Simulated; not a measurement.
# C2H5BFN: a spread of methods and bases

How do the results and run time of C2H5BFN respond when the settings are drawn wide?

Computed with an electronic-structure code, Gaussian basis. Level: the settings change from run to run.

### Step 1. The molecule

The structure was relaxed beforehand with PBE0-D4 in a triple-zeta def2 set.

SMILES `BC(=N)CF`, 10 atoms, charge 0, spin multiplicity 1.

Atoms are counted from 1 here; the program's logs count them from 0.

Bond lengths: B1–C2 1.565 Å, B1–H6 1.195 Å, B1–H7 1.191 Å, C2–N3 1.273 Å, C2–C4 1.501 Å, N3–H8 1.025 Å, C4–F5 1.383 Å, C4–H9 1.096 Å, C4–H10 1.094 Å. Angles: C2–B1–H6 119.0°, C2–B1–H7 120.3°, H6–B1–H7 120.7°, B1–C2–N3 115.1°, B1–C2–C4 120.1°, N3–C2–C4 124.4°, C2–N3–H8 112.2°, C2–C4–F5 109.7°, C2–C4–H9 110.1°, C2–C4–H10 111.3°, F5–C4–H9 107.8°, F5–C4–H10 108.5°, H9–C4–H10 109.3°.

### Step 2. CAM-B3LYP/aug-pcseg-2

Options: unrestricted orbitals, atoms shaken by 0.15 Å, D4 dispersion.

in.yaml reads:

```yaml
crystal:
  periodic: [false, false, false]
  atoms:
    - {symbol: B, position_ang: [-0.300632, 0.124408, 1.256148]}
    - {symbol: C, position_ang: [0.452375, -0.189944, 0.021425]}
    - {symbol: N, position_ang: [1.423532, -0.595909, 0.260993]}
    - {symbol: C, position_ang: [-0.287353, -0.077113, -0.972120]}
    - {symbol: F, position_ang: [-1.400438, 1.370647, -1.076444]}
    - {symbol: H, position_ang: [-1.344997, -0.459537, 1.614497]}
    - {symbol: H, position_ang: [0.082892, 0.906875, 2.418047]}
    - {symbol: H, position_ang: [1.966773, -0.524904, -0.650976]}
    - {symbol: H, position_ang: [-0.470354, -0.925110, -1.433083]}
    - {symbol: H, position_ang: [0.114937, 0.692727, -2.141418]}
basis:
  gaussian: {orbitals: aug-pcseg-2}
magnetization: {spin_polarized: true, initial_magnetization: 0}
hamiltonian: {xc: {name: CAM-B3LYP}, dispersion: d4}
output: {forces: true}
```

Command:

```
> dft run in.yaml --threads 2 --pin off --events-out ev --progress --plain --max-ram 4352MiB
```

The program printed, shortened:

```text
Functional definition: CAM-B3LYP
  name "CAM-B3LYP"
  cite "Yanai, Tew & Handy, Chem. Phys. Lett. 393, 51 (2004) doi:10.1016/j.cplett.2004.06.011"
  cite "Iikura, Tsuneda, Yanai & Hirao, J. Chem. Phys. 115, 3540 (2001) doi:10.1063/1.1383587"
  cite "Becke, Phys. Rev. A 38, 3098 (1988) doi:10.1103/PhysRevA.38.3098"
  cite "Lee, Yang & Parr, Phys. Rev. B 37, 785 (1988) doi:10.1103/PhysRevB.37.785"
  cite "Vosko, Wilk & Nusair, Can. J. Phys. 58, 1200 (1980) doi:10.1139/p80-159"
[...]
  # Exact exchange under (alpha + beta erf(omega r))/r, Becke's under what is left of 1/r.
[...]
1288 factors; their error is unknown
665 factors; integrals over basis functions are off by at most 2.9e-5 eV
[...]
mean field -7028.23205976 eV, -258.2827642895 hartree, gradient 6.5e-5 eV, S^2 0.000000; 0 other end points of the search recorded, 0 dependent functions left out
[...]
reference -7028.23221709 eV, -258.2827700712 hartree; 19, 19 occupied and 326, 326 virtual orbitals, 1288 factors
Total energy: -7028.38416866 eV, -258.2883541883 hartree
Atom 0 at    -0.300632     0.124408     1.256148 Å, force    -3.270963     1.277781     7.291638 eV/Å
Atom 1 at     0.452375    -0.189944     0.021425 Å, force   -15.952176     8.999273     4.138124 eV/Å
Atom 2 at     1.423532    -0.595909     0.260993 Å, force    23.641295    -7.698873     2.362370 eV/Å
Atom 3 at    -0.287353    -0.077113    -0.972120 Å, force    -3.591375    10.223331   -13.901791 eV/Å
Atom 4 at    -1.400438     1.370647    -1.076444 Å, force     1.399285    -3.535887     1.421996 eV/Å
Atom 5 at    -1.344997    -0.459537     1.614497 Å, force     0.995264     0.311413    -0.709243 eV/Å
Atom 6 at     0.082892     0.906875     2.418047 Å, force    -0.369635    -1.428995    -3.182684 eV/Å
Atom 7 at     1.966773    -0.524904    -0.650976 Å, force     0.513466    -1.746123     1.053895 eV/Å
Atom 8 at    -0.470354    -0.925110    -1.433083 Å, force    -3.050443    -3.823283    -1.955553 eV/Å
Atom 9 at     0.114937     0.692727    -2.141418 Å, force    -0.314719    -2.578638     3.481248 eV/Å
Dipole moment:     0.253587    -0.421637    -0.339143 e Å
```

Run time: 76 s. Hardware: 2 threads of Arm Neoverse V1, shared host; peak memory 1.4 GiB.

Largest force 24.975 eV/Å, dipole 2.87 D, ⟨S²⟩ 0.000.

### Step 3. SPW92/def2-TZVPP

Set apart from the defaults: atoms shaken by 0.03 Å.

in.yaml reads:

```yaml
crystal:
  periodic: [false, false, false]
  atoms:
    - {symbol: B, position_ang: [-0.365814, 0.154695, 1.564191]}
    - {symbol: C, position_ang: [0.382827, -0.037585, 0.164889]}
    - {symbol: N, position_ang: [1.627953, -0.484631, 0.359268]}
    - {symbol: C, position_ang: [-0.333241, 0.103214, -1.133320]}
    - {symbol: F, position_ang: [-1.385736, 0.932192, -1.007276]}
    - {symbol: H, position_ang: [-1.362051, -0.479119, 1.760720]}
    - {symbol: H, position_ang: [0.055737, 0.931329, 2.337387]}
    - {symbol: H, position_ang: [1.995160, -0.717310, -0.631962]}
    - {symbol: H, position_ang: [-0.816047, -0.901791, -1.435600]}
    - {symbol: H, position_ang: [0.301723, 0.353677, -1.962566]}
basis:
  gaussian: {orbitals: def2-TZVPP}
hamiltonian: {xc: {name: SPW92}}
output: {forces: true}
```

The command is unchanged.

The program printed, shortened:

```text
Functional definition: SPW92
  name "SPW92"
  cite "Dirac, Proc. Camb. Phil. Soc. 26, 376 (1930) doi:10.1017/S0305004100016108"
  cite "Slater, Phys. Rev. 81, 385 (1951) doi:10.1103/PhysRev.81.385"
  cite "Perdew & Wang, Phys. Rev. B 45, 13244 (1992) doi:10.1103/PhysRevB.45.13244"
[...]
1135 factors; their error is unknown
[...]
mean field -6982.06266632 eV, -256.5860703752 hartree, gradient 1.4e-5 eV, S^2 0.000000; 0 other end points of the search recorded, 0 dependent functions left out
[...]
reference -6982.06270599 eV, -256.5860718330 hartree; 19, 19 occupied and 206, 206 virtual orbitals, 1135 factors
Total energy: -6982.06270599 eV, -256.5860718330 hartree
Atom 0 at    -0.365814     0.154695     1.564191 Å, force     0.206945    -0.239640    -1.712379 eV/Å
Atom 1 at     0.382827    -0.037585     0.164889 Å, force     2.016315    -0.762929     1.678927 eV/Å
Atom 2 at     1.627953    -0.484631     0.359268 Å, force    -2.561374     0.886140    -2.362429 eV/Å
Atom 3 at    -0.333241     0.103214    -1.133320 Å, force    -0.639011    -2.557566     0.543948 eV/Å
Atom 4 at    -1.385736     0.932192    -1.007276 Å, force    -0.622899     1.162505     0.069129 eV/Å
Atom 5 at    -1.362051    -0.479119     1.760720 Å, force    -0.080008    -0.149136     0.125022 eV/Å
Atom 6 at     0.055737     0.931329     2.337387 Å, force     0.281520     0.278219     0.492345 eV/Å
Atom 7 at     1.995160    -0.717310    -0.631962 Å, force    -0.100458     0.060527     1.378861 eV/Å
Atom 8 at    -0.816047    -0.901791    -1.435600 Å, force     0.788097     0.674158     0.490515 eV/Å
Atom 9 at     0.301723     0.353677    -1.962566 Å, force     0.710873     0.647722    -0.703938 eV/Å
Dipole moment:    -0.059562    -0.121599    -0.408692 e Å
```

Run time: 2.4 s. Hardware: 2 threads of Arm Neoverse V1, shared host; peak memory 0.43 GiB.

Largest force 3.595 eV/Å, dipole 2.07 D.

### Step 4. SPW92/aug-cc-pVTZ

Options: the search for lower states set to light.

in.yaml reads:

```yaml
crystal:
  periodic: [false, false, false]
  atoms:
    - {symbol: B, position_ang: [-0.368681, 0.183117, 1.525960]}
    - {symbol: C, position_ang: [0.386362, -0.046084, 0.173932]}
    - {symbol: N, position_ang: [1.586161, -0.456551, 0.287914]}
    - {symbol: C, position_ang: [-0.353736, 0.058912, -1.128001]}
    - {symbol: F, position_ang: [-1.387774, 0.969121, -1.004588]}
    - {symbol: H, position_ang: [-1.371425, -0.431478, 1.740313]}
    - {symbol: H, position_ang: [0.084239, 0.913770, 2.350037]}
    - {symbol: H, position_ang: [1.992280, -0.722818, -0.614919]}
    - {symbol: H, position_ang: [-0.790369, -0.910839, -1.392423]}
    - {symbol: H, position_ang: [0.306044, 0.391550, -1.935324]}
basis:
  gaussian: {orbitals: aug-cc-pVTZ}
hamiltonian: {xc: {name: SPW92}}
scf: {lower_state_search: light}
output: {forces: true}
```

Launched as before.

The program printed, shortened:

```text
Functional definition: SPW92
  name "SPW92"
  cite "Dirac, Proc. Camb. Phil. Soc. 26, 376 (1930) doi:10.1017/S0305004100016108"
  cite "Slater, Phys. Rev. 81, 385 (1951) doi:10.1103/PhysRev.81.385"
  cite "Perdew & Wang, Phys. Rev. B 45, 13244 (1992) doi:10.1103/PhysRevB.45.13244"
[...]
1360 factors; their error is unknown
[...]
mean field -6982.27163921 eV, -256.5937499874 hartree, gradient 8.3e-6 eV, S^2 0.000000; 0 other end points of the search recorded, 0 dependent functions left out
[...]
reference -6982.27169707 eV, -256.5937521136 hartree; 19, 19 occupied and 326, 326 virtual orbitals, 1360 factors
Total energy: -6982.27169707 eV, -256.5937521136 hartree
Atom 0 at    -0.368681     0.183117     1.525960 Å, force     0.242404    -0.075054    -0.478945 eV/Å
Atom 1 at     0.386362    -0.046084     0.173932 Å, force    -0.497653     0.156955    -0.052680 eV/Å
Atom 2 at     1.586161    -0.456551     0.287914 Å, force    -0.041420     0.123440     0.428426 eV/Å
Atom 3 at    -0.353736     0.058912    -1.128001 Å, force     0.017748     0.221754     0.593073 eV/Å
Atom 4 at    -1.387774     0.969121    -1.004588 Å, force    -0.002037    -0.007766     0.046280 eV/Å
Atom 5 at    -1.371425    -0.431478     1.740313 Å, force    -0.168158    -0.121323     0.024181 eV/Å
Atom 6 at     0.084239     0.913770     2.350037 Å, force     0.101717     0.118514     0.138581 eV/Å
Atom 7 at     1.992280    -0.722818    -0.614919 Å, force     0.223125    -0.189983    -0.381878 eV/Å
Atom 8 at    -0.790369    -0.910839    -1.392423 Å, force    -0.119978    -0.318733    -0.067989 eV/Å
Atom 9 at     0.306044     0.391550    -1.935324 Å, force     0.244252     0.092195    -0.249049 eV/Å
Dipole moment:    -0.012669    -0.175624    -0.377399 e Å
```

It took 5.5 s on 2 threads of Arm Neoverse V1, shared host; peak memory 0.5 GiB.

Largest force 0.633 eV/Å, dipole 2.00 D.

### Step 5. SPW92/def2-TZVPP

Set apart from the defaults: density fitting with cc-pVTZ-jkfit, finite nuclei, the search for lower states set to light.

in.yaml: that of step 4 with these lines changed.

```diff
@@ -14,3 +14,3 @@
 basis:
-  gaussian: {orbitals: aug-cc-pVTZ}
+  gaussian: {orbitals: def2-TZVPP, fitting: {mean_field: cc-pVTZ-jkfit}, nuclear_model: gaussian}
 hamiltonian: {xc: {name: SPW92}}
```

The command is unchanged.

The program printed, shortened:

```text
Functional definition: SPW92
  name "SPW92"
  cite "Dirac, Proc. Camb. Phil. Soc. 26, 376 (1930) doi:10.1017/S0305004100016108"
  cite "Slater, Phys. Rev. 81, 385 (1951) doi:10.1103/PhysRev.81.385"
  cite "Perdew & Wang, Phys. Rev. B 45, 13244 (1992) doi:10.1103/PhysRevB.45.13244"
[...]
545 factors; integrals over basis functions are off by at most 8.3e-1 eV
[...]
mean field -6982.36993341 eV, -256.5973622325 hartree, gradient 7.3e-5 eV, S^2 0.000000; 0 other end points of the search recorded, 0 dependent functions left out
[...]
reference -6982.36997204 eV, -256.5973636519 hartree; 19, 19 occupied and 206, 206 virtual orbitals, 545 factors
Total energy: -6982.36997204 eV, -256.5973636519 hartree
Atom 0 at    -0.368681     0.183117     1.525960 Å, force     0.256318    -0.078535    -0.499683 eV/Å
Atom 1 at     0.386362    -0.046084     0.173932 Å, force    -0.470987     0.148617    -0.067819 eV/Å
Atom 2 at     1.586161    -0.456551     0.287914 Å, force    -0.071950     0.131567     0.439845 eV/Å
Atom 3 at    -0.353736     0.058912    -1.128001 Å, force    -0.031373     0.267915     0.606411 eV/Å
Atom 4 at    -1.387774     0.969121    -1.004588 Å, force     0.040595    -0.046735     0.044675 eV/Å
Atom 5 at    -1.371425    -0.431478     1.740313 Å, force    -0.168723    -0.124088     0.028590 eV/Å
Atom 6 at     0.084239     0.913770     2.350037 Å, force     0.102498     0.119206     0.139837 eV/Å
Atom 7 at     1.992280    -0.722818    -0.614919 Å, force     0.210015    -0.185425    -0.376491 eV/Å
Atom 8 at    -0.790369    -0.910839    -1.392423 Å, force    -0.115229    -0.320357    -0.068329 eV/Å
Atom 9 at     0.306044     0.391550    -1.935324 Å, force     0.248836     0.087835    -0.247034 eV/Å
Dipole moment:    -0.006881    -0.176614    -0.388407 e Å
```

Run time: 2 s. Hardware: 2 threads of Arm Neoverse V1, shared host; peak memory 0.43 GiB.

Largest force 0.664 eV/Å, dipole 2.05 D.

[end of part 1 of 2]
